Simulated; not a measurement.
# MoC (triplet): PBE, BLYP, r2SCAN, B97M-V, PBE0, B3LYP over vertical spin and charge gaps, def2-QZVPP, part 2 of 3

Earlier steps stand in the parts before.

## (14) r2SCAN, charge 0, quintet

Input file in.yaml:

```yaml
crystal:
  periodic: [false, false, false]
  atoms:
    - {symbol: Mo, position_ang: [0.000000, 0.000000, 0.000000]}
    - {symbol: C, position_ang: [0.000000, 0.000000, 1.653600]}
basis:
  gaussian: {orbitals: "def2-QZVPP.json"}
magnetization: {spin_polarized: true, initial_magnetization: 4}
hamiltonian: {xc: {name: r2SCAN}}
```

Launch:

```sh
dft run in.yaml --threads 2 --pin off --events-out ev --progress --plain --max-ram 15360MiB --backend cuda --devices 0, --max-vram 18GiB
```

The program printed, cut to the lines that bear on the results:

```text
Functional definition: r2SCAN
  name "r2SCAN"
  cite "Furness, Kaplan, Ning, Perdew & Sun, J. Phys. Chem. Lett. 11, 8208 (2020) doi:10.1021/acs.jpclett.0c02405"
  cite "Furness, Kaplan, Ning, Perdew & Sun, J. Phys. Chem. Lett. 11, 9248 (2020) doi:10.1021/acs.jpclett.0c03077"
  parent r2scan
[...]
551 factors; their error is unknown
[...]
mean field -2888.07366765 eV, -106.1347496794 hartree, gradient 3.8e-5 eV, S^2 6.067952; 1 other end points of the search recorded, 0 dependent functions left out
reference -2888.07368797 eV, -106.1347504262 hartree; 12, 8 occupied and 126, 130 virtual orbitals, 551 factors
Total energy: -2888.07368797 eV, -106.1347504262 hartree
```

Wall time 1.8 s (1 × H100 (card shared with other runs) with 2 threads of AMD EPYC 7R13, shared host); peak host memory 0.82 GiB.

From the report: ⟨S²⟩ of the determinant 6.068 (pure quintet: 6.00).

From charge 0, triplet: +11.5 kcal/mol.

## (15) r2SCAN, charge 1, doublet

in.yaml: that of step 14 with these lines changed.

```diff
@@ -7,3 +7,4 @@
   gaussian: {orbitals: "def2-QZVPP.json"}
-magnetization: {spin_polarized: true, initial_magnetization: 4}
+total_charge: 1
+magnetization: {spin_polarized: true, initial_magnetization: 1}
 hamiltonian: {xc: {name: r2SCAN}}
```

The command is unchanged.

The program printed, cut to the lines that bear on the results:

```text
Functional definition: r2SCAN
  name "r2SCAN"
  cite "Furness, Kaplan, Ning, Perdew & Sun, J. Phys. Chem. Lett. 11, 8208 (2020) doi:10.1021/acs.jpclett.0c02405"
  cite "Furness, Kaplan, Ning, Perdew & Sun, J. Phys. Chem. Lett. 11, 9248 (2020) doi:10.1021/acs.jpclett.0c03077"
  parent r2scan
[...]
551 factors; their error is unknown
[...]
mean field -2880.68038738 eV, -105.8630516409 hartree, gradient 7.8e-6 eV, S^2 0.907844; 11 other end points of the search recorded, 0 dependent functions left out
reference -2880.68040378 eV, -105.8630522437 hartree; 10, 9 occupied and 128, 129 virtual orbitals, 551 factors
Total energy: -2880.68040378 eV, -105.8630522437 hartree
```

It took 11 s on 1 × H100 (card shared with other runs) with 2 threads of AMD EPYC 7R13, shared host; peak host memory 0.84 GiB.

From the report: ⟨S²⟩ of the determinant 0.908 (pure doublet: 0.75).

From charge 0, triplet: +182.0 kcal/mol.

## (16) r2SCAN, charge 1, quartet

in.yaml: that of step 15 with these lines changed.

```diff
@@ -8,3 +8,3 @@
 total_charge: 1
-magnetization: {spin_polarized: true, initial_magnetization: 1}
+magnetization: {spin_polarized: true, initial_magnetization: 3}
 hamiltonian: {xc: {name: r2SCAN}}
```

Same command.

The program printed, cut to the lines that bear on the results:

```text
Functional definition: r2SCAN
  name "r2SCAN"
  cite "Furness, Kaplan, Ning, Perdew & Sun, J. Phys. Chem. Lett. 11, 8208 (2020) doi:10.1021/acs.jpclett.0c02405"
  cite "Furness, Kaplan, Ning, Perdew & Sun, J. Phys. Chem. Lett. 11, 9248 (2020) doi:10.1021/acs.jpclett.0c03077"
  parent r2scan
[...]
551 factors; their error is unknown
[...]
mean field -2880.51480553 eV, -105.8569666203 hartree, gradient 5.4e-5 eV, S^2 3.799655; 6 other end points of the search recorded, 0 dependent functions left out
reference -2880.51482036 eV, -105.8569671651 hartree; 11, 8 occupied and 127, 130 virtual orbitals, 551 factors
Total energy: -2880.51482036 eV, -105.8569671651 hartree
```

Wall time 5.5 s (1 × H100 (card shared with other runs) with 2 threads of AMD EPYC 7R13, shared host); peak host memory 0.82 GiB.

From the report: ⟨S²⟩ of the determinant 3.800 (pure quartet: 3.75).

From charge 0, triplet: +185.8 kcal/mol.

## (17) B97M-V, charge 0, triplet

Input file in.yaml:

```yaml
crystal:
  periodic: [false, false, false]
  atoms:
    - {symbol: Mo, position_ang: [0.000000, 0.000000, 0.000000]}
    - {symbol: C, position_ang: [0.000000, 0.000000, 1.653600]}
basis:
  gaussian: {orbitals: "def2-QZVPP.json"}
magnetization: {spin_polarized: true, initial_magnetization: 2}
hamiltonian: {xc: {name: B97M-V}}
```

Launched as before.

The program printed, cut to the lines that bear on the results:

```text
Functional definition: B97M-V
  name "B97M-V"
  cite "Mardirossian & Head-Gordon, J. Chem. Phys. 142, 074111 (2015) doi:10.1063/1.4907719"
  cite "Becke, J. Chem. Phys. 107, 8554 (1997) doi:10.1063/1.475007"
  cite "Vydrov & Van Voorhis, J. Chem. Phys. 133, 244103 (2010) doi:10.1063/1.3521275"
  # Of w^i u^j: cxij and so on, Table III.
[...]
  gx(w, u) = cx00 + cx01*u + cx02*u^2 + (cx10 + cx11*u)*w
[...]
  gos(w, u) = cos00 + cos01*u + cos03*u^3 + cos10*w + cos32*w^3*u^2
[...]
      + integral(e_c_pw_mod_opposite_spin*gos(b97_w_opposite, b97_u_opposite)) + vv10(b, c)
551 factors; their error is unknown
[...]
mean field -2888.26014632 eV, -106.1416026441 hartree, gradient 1.5e-5 eV, S^2 2.331776; 11 other end points of the search recorded, 0 dependent functions left out
reference -2888.26021121 eV, -106.1416050287 hartree; 11, 9 occupied and 127, 129 virtual orbitals, 551 factors
Total energy: -2888.26021121 eV, -106.1416050287 hartree
```

Run time: 15 s. Hardware: 1 × H100 (card shared with other runs) with 2 threads of AMD EPYC 7R13, shared host; peak host memory 0.92 GiB.

From the report: ⟨S²⟩ of the determinant 2.332 (pure triplet: 2.00).

## (18) B97M-V, charge 0, singlet

in.yaml: that of step 17 with these lines changed.

```diff
@@ -7,3 +7,3 @@
   gaussian: {orbitals: "def2-QZVPP.json"}
-magnetization: {spin_polarized: true, initial_magnetization: 2}
+magnetization: {spin_polarized: true, initial_magnetization: 0}
 hamiltonian: {xc: {name: B97M-V}}
```

Launched as before.

The program printed, cut to the lines that bear on the results:

```text
Functional definition: B97M-V
  name "B97M-V"
  cite "Mardirossian & Head-Gordon, J. Chem. Phys. 142, 074111 (2015) doi:10.1063/1.4907719"
  cite "Becke, J. Chem. Phys. 107, 8554 (1997) doi:10.1063/1.475007"
  cite "Vydrov & Van Voorhis, J. Chem. Phys. 133, 244103 (2010) doi:10.1063/1.3521275"
  # Of w^i u^j: cxij and so on, Table III.
[...]
  gx(w, u) = cx00 + cx01*u + cx02*u^2 + (cx10 + cx11*u)*w
[...]
  gos(w, u) = cos00 + cos01*u + cos03*u^3 + cos10*w + cos32*w^3*u^2
[...]
      + integral(e_c_pw_mod_opposite_spin*gos(b97_w_opposite, b97_u_opposite)) + vv10(b, c)
551 factors; their error is unknown
[...]
mean field -2887.86459010 eV, -106.1270662211 hartree, gradient 3.6e-6 eV, S^2 1.002629; 12 other end points of the search recorded, 0 dependent functions left out
reference -2887.86465180 eV, -106.1270684888 hartree; 10, 10 occupied and 128, 128 virtual orbitals, 551 factors
Total energy: -2887.86465180 eV, -106.1270684888 hartree
```

Run time: 28 s. Hardware: 1 × H100 (card shared with other runs) with 2 threads of AMD EPYC 7R13, shared host; peak host memory 0.92 GiB.

From the report: ⟨S²⟩ of the determinant 1.003 (pure singlet: 0.00). The determinant is far from a pure spin state, so its energy mixes those of several spin states (harmless only where they are near-degenerate, as at dissociation).

From charge 0, triplet: +9.1 kcal/mol.

## (19) B97M-V, charge 0, quintet

in.yaml: that of step 18 with these lines changed.

```diff
@@ -7,3 +7,3 @@
   gaussian: {orbitals: "def2-QZVPP.json"}
-magnetization: {spin_polarized: true, initial_magnetization: 0}
+magnetization: {spin_polarized: true, initial_magnetization: 4}
 hamiltonian: {xc: {name: B97M-V}}
```

Same command.

The program printed, cut to the lines that bear on the results:

```text
Functional definition: B97M-V
  name "B97M-V"
  cite "Mardirossian & Head-Gordon, J. Chem. Phys. 142, 074111 (2015) doi:10.1063/1.4907719"
  cite "Becke, J. Chem. Phys. 107, 8554 (1997) doi:10.1063/1.475007"
  cite "Vydrov & Van Voorhis, J. Chem. Phys. 133, 244103 (2010) doi:10.1063/1.3521275"
  # Of w^i u^j: cxij and so on, Table III.
[...]
  gx(w, u) = cx00 + cx01*u + cx02*u^2 + (cx10 + cx11*u)*w
[...]
  gos(w, u) = cos00 + cos01*u + cos03*u^3 + cos10*w + cos32*w^3*u^2
[...]
      + integral(e_c_pw_mod_opposite_spin*gos(b97_w_opposite, b97_u_opposite)) + vv10(b, c)
551 factors; their error is unknown
[...]
mean field -2887.66863675 eV, -106.1198650684 hartree, gradient 1.9e-5 eV, S^2 6.052299; 4 other end points of the search recorded, 0 dependent functions left out
reference -2887.66869797 eV, -106.1198673183 hartree; 12, 8 occupied and 126, 130 virtual orbitals, 551 factors
Total energy: -2887.66869797 eV, -106.1198673183 hartree
```

Run time: 3.9 s. Hardware: 1 × H100 (card shared with other runs) with 2 threads of AMD EPYC 7R13, shared host; peak host memory 0.88 GiB.

From the report: ⟨S²⟩ of the determinant 6.052 (pure quintet: 6.00).

From charge 0, triplet: +13.6 kcal/mol.

## (20) B97M-V, charge 1, doublet

in.yaml: that of step 19 with these lines changed.

```diff
@@ -7,3 +7,4 @@
   gaussian: {orbitals: "def2-QZVPP.json"}
-magnetization: {spin_polarized: true, initial_magnetization: 4}
+total_charge: 1
+magnetization: {spin_polarized: true, initial_magnetization: 1}
 hamiltonian: {xc: {name: B97M-V}}
```

Same command.

The program printed, cut to the lines that bear on the results:

```text
Functional definition: B97M-V
  name "B97M-V"
  cite "Mardirossian & Head-Gordon, J. Chem. Phys. 142, 074111 (2015) doi:10.1063/1.4907719"
  cite "Becke, J. Chem. Phys. 107, 8554 (1997) doi:10.1063/1.475007"
  cite "Vydrov & Van Voorhis, J. Chem. Phys. 133, 244103 (2010) doi:10.1063/1.3521275"
  # Of w^i u^j: cxij and so on, Table III.
[...]
  gx(w, u) = cx00 + cx01*u + cx02*u^2 + (cx10 + cx11*u)*w
[...]
  gos(w, u) = cos00 + cos01*u + cos03*u^3 + cos10*w + cos32*w^3*u^2
[...]
      + integral(e_c_pw_mod_opposite_spin*gos(b97_w_opposite, b97_u_opposite)) + vv10(b, c)
551 factors; their error is unknown
[...]
mean field -2880.50866823 eV, -105.8567410785 hartree, gradient 5.0e-6 eV, S^2 0.867523; 9 other end points of the search recorded, 0 dependent functions left out
reference -2880.50872457 eV, -105.8567431489 hartree; 10, 9 occupied and 128, 129 virtual orbitals, 551 factors
Total energy: -2880.50872457 eV, -105.8567431489 hartree
```

Wall time 8.5 s (1 × H100 (card shared with other runs) with 2 threads of AMD EPYC 7R13, shared host); peak host memory 0.9 GiB.

From the report: ⟨S²⟩ of the determinant 0.868 (pure doublet: 0.75).

From charge 0, triplet: +178.8 kcal/mol.

## (21) B97M-V, charge 1, quartet

in.yaml: that of step 20 with these lines changed.

```diff
@@ -8,3 +8,3 @@
 total_charge: 1
-magnetization: {spin_polarized: true, initial_magnetization: 1}
+magnetization: {spin_polarized: true, initial_magnetization: 3}
 hamiltonian: {xc: {name: B97M-V}}
```

Same command.

The program printed, cut to the lines that bear on the results:

```text
Functional definition: B97M-V
  name "B97M-V"
  cite "Mardirossian & Head-Gordon, J. Chem. Phys. 142, 074111 (2015) doi:10.1063/1.4907719"
  cite "Becke, J. Chem. Phys. 107, 8554 (1997) doi:10.1063/1.475007"
  cite "Vydrov & Van Voorhis, J. Chem. Phys. 133, 244103 (2010) doi:10.1063/1.3521275"
  # Of w^i u^j: cxij and so on, Table III.
[...]
  gx(w, u) = cx00 + cx01*u + cx02*u^2 + (cx10 + cx11*u)*w
[...]
  gos(w, u) = cos00 + cos01*u + cos03*u^3 + cos10*w + cos32*w^3*u^2
[...]
      + integral(e_c_pw_mod_opposite_spin*gos(b97_w_opposite, b97_u_opposite)) + vv10(b, c)
551 factors; their error is unknown
[...]
mean field -2880.31411685 eV, -105.8495914474 hartree, gradient 2.4e-5 eV, S^2 3.788254; 5 other end points of the search recorded, 0 dependent functions left out
reference -2880.31417078 eV, -105.8495934291 hartree; 11, 8 occupied and 127, 130 virtual orbitals, 551 factors
Total energy: -2880.31417078 eV, -105.8495934291 hartree
```

Run time: 8.5 s. Hardware: 1 × H100 (card shared with other runs) with 2 threads of AMD EPYC 7R13, shared host; peak host memory 0.92 GiB.

From the report: ⟨S²⟩ of the determinant 3.788 (pure quartet: 3.75).

From charge 0, triplet: +183.2 kcal/mol.

## (22) PBE0, charge 0, triplet

Input file in.yaml:

```yaml
crystal:
  periodic: [false, false, false]
  atoms:
    - {symbol: Mo, position_ang: [0.000000, 0.000000, 0.000000]}
    - {symbol: C, position_ang: [0.000000, 0.000000, 1.653600]}
basis:
  gaussian: {orbitals: "def2-QZVPP.json"}
magnetization: {spin_polarized: true, initial_magnetization: 2}
hamiltonian: {xc: {name: PBE0}}
output: {orbitals: {seedname: orbitals}}
```

Launched as before.

The program printed, cut to the lines that bear on the results:

```text
Functional definition: PBE0
  name "PBE0"
  cite "Adamo & Barone, J. Chem. Phys. 110, 6158 (1999) doi:10.1063/1.478522"
  cite "Perdew, Burke & Ernzerhof, Phys. Rev. Lett. 77, 3865 (1996) doi:10.1103/PhysRevLett.77.3865"
  parent pbe
[...]
613 factors; their error is unknown
[...]
mean field -2886.66233744 eV, -106.0828842509 hartree, gradient 9.6e-6 eV, S^2 2.320324; 3 other end points of the search recorded, 0 dependent functions left out
reference -2886.66236988 eV, -106.0828854430 hartree; 11, 9 occupied and 127, 129 virtual orbitals, 613 factors
Total energy: -2886.66236988 eV, -106.0828854430 hartree
```

Wall time 2 s (1 × H100 (card shared with other runs) with 2 threads of AMD EPYC 7R13, shared host); peak host memory 0.81 GiB.

From the report: ⟨S²⟩ of the determinant 2.320 (pure triplet: 2.00).

## (23) PBE0, charge 0, singlet

in.yaml: that of step 22 with these lines changed.

```diff
@@ -7,3 +7,3 @@
   gaussian: {orbitals: "def2-QZVPP.json"}
-magnetization: {spin_polarized: true, initial_magnetization: 2}
+magnetization: {spin_polarized: true, initial_magnetization: 0}
 hamiltonian: {xc: {name: PBE0}}
```

The command is unchanged.

The program printed, cut to the lines that bear on the results:

```text
Functional definition: PBE0
  name "PBE0"
  cite "Adamo & Barone, J. Chem. Phys. 110, 6158 (1999) doi:10.1063/1.478522"
  cite "Perdew, Burke & Ernzerhof, Phys. Rev. Lett. 77, 3865 (1996) doi:10.1103/PhysRevLett.77.3865"
  parent pbe
[...]
613 factors; their error is unknown
[...]
mean field -2886.23706709 eV, -106.0672558538 hartree, gradient 9.9e-6 eV, S^2 1.002118; 9 other end points of the search recorded, 0 dependent functions left out
reference -2886.23709718 eV, -106.0672569597 hartree; 10, 10 occupied and 128, 128 virtual orbitals, 613 factors
Total energy: -2886.23709718 eV, -106.0672569597 hartree
```

Run time: 11 s. Hardware: 1 × H100 (card shared with other runs) with 2 threads of AMD EPYC 7R13, shared host; peak host memory 0.82 GiB.

From the report: ⟨S²⟩ of the determinant 1.002 (pure singlet: 0.00). The determinant is far from a pure spin state, so its energy mixes those of several spin states (harmless only where they are near-degenerate, as at dissociation).

From charge 0, triplet: +9.8 kcal/mol.

## (24) PBE0, charge 0, quintet

in.yaml: that of step 23 with these lines changed.

```diff
@@ -7,3 +7,3 @@
   gaussian: {orbitals: "def2-QZVPP.json"}
-magnetization: {spin_polarized: true, initial_magnetization: 0}
+magnetization: {spin_polarized: true, initial_magnetization: 4}
 hamiltonian: {xc: {name: PBE0}}
```

Same command.

The program printed, cut to the lines that bear on the results:

```text
Functional definition: PBE0
  name "PBE0"
  cite "Adamo & Barone, J. Chem. Phys. 110, 6158 (1999) doi:10.1063/1.478522"
  cite "Perdew, Burke & Ernzerhof, Phys. Rev. Lett. 77, 3865 (1996) doi:10.1103/PhysRevLett.77.3865"
  parent pbe
[...]
613 factors; their error is unknown
[...]
mean field -2885.94738844 eV, -106.0566103598 hartree, gradient 1.9e-5 eV, S^2 6.058189; 1 other end points of the search recorded, 0 dependent functions left out
reference -2885.94742087 eV, -106.0566115515 hartree; 12, 8 occupied and 126, 130 virtual orbitals, 613 factors
Total energy: -2885.94742087 eV, -106.0566115515 hartree
```

Run time: 1.8 s. Hardware: 1 × H100 (card shared with other runs) with 2 threads of AMD EPYC 7R13, shared host; peak host memory 0.81 GiB.

From the report: ⟨S²⟩ of the determinant 6.058 (pure quintet: 6.00).

From charge 0, triplet: +16.5 kcal/mol.

## (25) PBE0, charge 1, doublet

in.yaml: that of step 24 with these lines changed.

```diff
@@ -7,3 +7,4 @@
   gaussian: {orbitals: "def2-QZVPP.json"}
-magnetization: {spin_polarized: true, initial_magnetization: 4}
+total_charge: 1
+magnetization: {spin_polarized: true, initial_magnetization: 1}
 hamiltonian: {xc: {name: PBE0}}
```

Same command.

The program printed, cut to the lines that bear on the results:

```text
Functional definition: PBE0
  name "PBE0"
  cite "Adamo & Barone, J. Chem. Phys. 110, 6158 (1999) doi:10.1063/1.478522"
  cite "Perdew, Burke & Ernzerhof, Phys. Rev. Lett. 77, 3865 (1996) doi:10.1103/PhysRevLett.77.3865"
  parent pbe
[...]
613 factors; their error is unknown
[...]
mean field -2878.84258136 eV, -105.7955135153 hartree, gradient 7.5e-6 eV, S^2 0.837399; 4 other end points of the search recorded, 0 dependent functions left out
reference -2878.84261060 eV, -105.7955145899 hartree; 10, 9 occupied and 128, 129 virtual orbitals, 613 factors
Total energy: -2878.84261060 eV, -105.7955145899 hartree
```

Wall time 2.1 s (1 × H100 (card shared with other runs) with 2 threads of AMD EPYC 7R13, shared host); peak host memory 0.82 GiB.

From the report: ⟨S²⟩ of the determinant 0.837 (pure doublet: 0.75).

From charge 0, triplet: +180.3 kcal/mol.

(Continued in part 3 of 3.)
